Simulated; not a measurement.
Geometry optimisation, DFT LDA, scalar-relativistic, plane waves, PAW.

Input file:

```yaml
crystal:
  lattice:
    - [0.0, 4.293, 4.293]
    - [4.293, 0.0, 4.293]
    - [4.293, 4.293, 0.0]
  atoms:
    - { symbol: Mg, position: [0.0, 0.0, 0.0] }
    - { symbol: O, position: [0.25, 0.25, 0.25] }
    - { symbol: Mg, position: [0.0, 0.0, 0.5] }
    - { symbol: O, position: [0.25, 0.25, 0.75] }
    - { symbol: Mg, position: [0.0, 0.5, 0.0] }
    - { symbol: O, position: [0.25, 0.75, 0.25] }
    - { symbol: Mg, position: [0.0, 0.5, 0.5] }
    - { symbol: O, position: [0.25, 0.75, 0.75] }
    - { symbol: Mg, position: [0.5, 0.0, 0.0] }
    - { symbol: O, position: [0.75, 0.25, 0.25] }
    - { symbol: Mg, position: [0.5, 0.0, 0.5] }
    - { symbol: O, position: [0.75, 0.25, 0.75] }
    - { symbol: Mg, position: [0.5, 0.5, 0.0] }
    - { symbol: O, position: [0.75, 0.75, 0.25] }
    - { symbol: Mg, position: [0.5, 0.5, 0.5] }
    - { symbol: O, position: [0.75, 0.75, 0.75] }
    - { symbol: Na, position: [0.3761885, 0.3716585, 0.8670633], spin: 1.0 }
magnetization:
  spin_polarized: true
basis:
  ecutwfc: 420.0
kpoints:
  mp_grid: { grid: [2, 2, 2] }
hamiltonian:
  xc: lda
  pseudopotentials: { kind: paw, paw: { folder: soft_1 } }
scf:
  occupations: { method: gaussian, width: 0.02 }
  lower_state_search: "off"
relax:
  f_tol: 0.03
  max_steps: 60
  adjacent_minimum: "off"
output:
  write_density: true
  write_potential: true
  elf: true
  volumetric_format: npy
```

Command:

```bash
$ dft run input.yaml --threads 2 --pin off --max-ram 5120MiB --backend cpu --events-out ev --progress --plain --runs-dir out
```

Question: Where does it end, and by what steps?

Answer: The forces met the threshold. The force dipped under the threshold on the way, but the program's further checks kept it going. Limits of this set-up: coarse k mesh, PAW files made for another functional, a small cell, in which the defect meets its images. After 5 steps the energy has fallen by 3.270 eV; Mg15 moved furthest, 0.25 Å.

```
step  energy less start (eV)  largest force component (eV/Å)  accepted
   0                  0.0000                           3.892       yes
   1                 -1.9057                           2.344       yes
   2                 -3.2429                           0.290       yes
   3                 -3.2655                           0.122       yes
   4                 -3.2701                           0.018       yes
   5                 -3.2701                           0.018       yes
```

```xyz
17
Lattice="0.0000 4.2930 4.2930 4.2930 0.0000 4.2930 4.2930 4.2930 0.0000" Properties=species:S:1:pos:R:3
Mg -0.018 -0.017 0.015
O 2.202 2.203 2.088
Mg 2.159 2.161 0.015
O 4.232 4.233 2.088
Mg 2.285 -0.143 2.005
O 4.303 2.132 4.280
Mg 4.275 2.160 2.130
O 6.495 4.233 4.350
Mg -0.144 2.286 2.005
O 2.131 4.304 4.280
Mg 2.159 4.276 2.130
O 4.232 6.496 4.350
Mg 2.285 2.286 4.434
O 4.303 4.304 6.452
Mg 4.149 4.150 4.434
O 6.424 6.425 6.452
Na 5.363 5.365 3.219
```

Whether the end is a true minimum wasn't checked by a vibrational analysis.

The run took 46 s on 2 threads of Arm Neoverse V1, on a shared host, peak memory 0.52 GiB.
